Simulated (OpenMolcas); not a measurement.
**SiHCl3 (trichlorosilane) at X3LYP/aug-pcseg-1 (Cholesky decomposition)**

What is the vertical ionisation energy of SiHCl3 (trichlorosilane) at X3LYP/aug-pcseg-1 (Cholesky decomposition)? 

The calculation is run with OpenMolcas 26.06.

**Experimental background.**

From NIST CCCBDB, for the gas: dipole moment 0.86 D.

How close the calculation comes is told below.

### Step 1. Starting point

SiHCl3: 5 atoms, total charge 0, spin state singlet. SMILES: `Cl[SiH](Cl)Cl`. Geometry: relaxed at PBE0-D4/def2-TZVP.

Bond lengths: Cl1–Si2 2.030 Å, Si2–Cl3 2.030 Å, Si2–Cl4 2.030 Å, Si2–H5 1.469 Å. Angles: Cl1–Si2–Cl3 109.5°, Cl1–Si2–Cl4 109.5°, Cl3–Si2–Cl4 109.5°, Cl1–Si2–H5 109.5°, Cl3–Si2–H5 109.4°, Cl4–Si2–H5 109.4°.

### Step 2. The energy at X3LYP/aug-pcseg-1 (Cholesky decomposition)

Contents of job.input:

```
* Cl3HSi Kohn-Sham DFT

&gateway
 baslib
 $CurrDir
 coord
 5
 bohr
 Cl     3.19539460    -1.07984620     1.68540894
 Si    -0.15363473    -0.02398062     0.14256094
 Cl     0.03344815     3.65416341    -0.92840355
 Cl    -0.89954743    -2.21196222    -2.91809618
 H     -2.17566058    -0.33837436     2.01851096
 basis
 aug-pcseg-1
 group
 NoSym

&seward
 medium

&scf
 ksdft
 HYB_GGA_XC_X3LYP
 prorbitals
 0
```

The basis set aug-pcseg-1 is read from a file made from the Basis Set Exchange's data (not shown).

On the command line:

```console
export MOLCAS_MEM=1860
pymolcas job.input > job.log
```

The program printed:

```text
--- Start Module: gateway ---
[...]
--- Stop Module: gateway /rc=_RC_ALL_IS_WELL_ ---
--- Start Module: seward ---
[...]
      Basis functions          117
--- Stop Module: seward /rc=_RC_ALL_IS_WELL_ ---
[...]
--- Start Module: scf ---
[...]
       Convergence after  10 Iterations
[...]
::    Total KS-DFT energy                           -1670.6620001031
[...]
      Total spin, S                                     0.0000000000
[...]
      Total electronic charge=   66.000000
      Total            charge=   -0.000000
[...]
      Dipole Moment (debye):
      Origin of the operator (angstrom)=    0.2963    0.0461   -0.2749
                   X= -6.3088E-01               Y= -9.8288E-02               Z=  5.8538E-01           Total=  8.6622E-01
      Quadrupole Moment (debye*angstrom):
[...]
--- Stop Module: scf /rc=_RC_ALL_IS_WELL_ ---
[...]
```

It took 14 s on 1 thread of Arm Neoverse V1, shared host; peak memory 0.095 GiB.

### Step 3. The doublet cation, same level

Contents of job.input:

```
* Cl3HSi Kohn-Sham DFT

&GATEWAY
 BasLib = $CurrDir
 Coord
 5
 bohr
 Cl     3.19539460    -1.07984620     1.68540894
 Si    -0.15363473    -0.02398062     0.14256094
 Cl     0.03344815     3.65416341    -0.92840355
 Cl    -0.89954743    -2.21196222    -2.91809618
 H     -2.17566058    -0.33837436     2.01851096
 Basis = aug-pcseg-1
 Group = NoSym

&SEWARD
 Medium

&SCF
 UHF
 Charge = 1
 Spin = 2
 KSDFT = HYB_GGA_XC_X3LYP
 PrOrbitals = 0
```

The basis set aug-pcseg-1 is read from a file made from the Basis Set Exchange's data (not shown).

On the command line:

```console
export MOLCAS_MEM=1860
pymolcas job.input > job.log
```

The program printed:

```text
--- Start Module: gateway ---
[...]
--- Stop Module: gateway /rc=_RC_ALL_IS_WELL_ ---
--- Start Module: seward ---
[...]
      Basis functions          117
--- Stop Module: seward /rc=_RC_ALL_IS_WELL_ ---
[...]
--- Start Module: scf ---
[...]
       Convergence after  18 Iterations
[...]
::    Total KS-DFT energy                           -1670.2433596077
[...]
      Total spin, S                                     0.5025117820
[...]
      Total electronic charge=   65.000000
      Total            charge=    1.000000
[...]
      Dipole Moment (debye):
      Origin of the operator (angstrom)=    0.2963    0.0461   -0.2749
                   X= -5.6573E-01               Y= -8.8066E-02               Z=  5.2486E-01           Total=  7.7671E-01
      Center of Charge (angstrom)
[...]
--- Stop Module: scf /rc=_RC_ALL_IS_WELL_ ---
[...]
```

It took 34 s on 1 thread of Arm Neoverse V1, shared host; peak memory 0.095 GiB.

### Step 4. Summary of results

At X3LYP/aug-pcseg-1 (Cholesky decomposition):

| quantity | value |
| --- | --- |
| singlet SiHCl3: total energy | -1670.66200 Eh |
| singlet SiHCl3: dipole moment | 0.87 D |
| singlet SiHCl3: HOMO energy | -9.21 eV |
| singlet SiHCl3: LUMO energy | -0.59 eV |
| singlet SiHCl3: HOMO–LUMO gap | 8.61 eV |
| doublet cation: total energy | -1670.24336 Eh |
| doublet cation: HOMO energy (highest over α and β) | -15.14 eV |
| doublet cation: LUMO energy (lowest over α and β) | -13.60 eV |
| doublet cation: ⟨S²⟩ | 0.755 |
| vertical ionisation energy (to the doublet cation) | 11.392 eV |

What this shows: Removing an electron at fixed nuclei costs 11.39 eV (1099 kJ/mol). −ε(HOMO) before ionisation, 9.21 eV, is 2.18 eV below this ionisation energy. At X3LYP/aug-pcseg-1: The measured dipole moment is 0.86 D (NIST CCCBDB); the computed value is within 0.01 D. Mulliken charges (doublet cation) run from -0.23 on Cl1 to +1.60 on Si2; in a basis this large or diffuse they mean little.
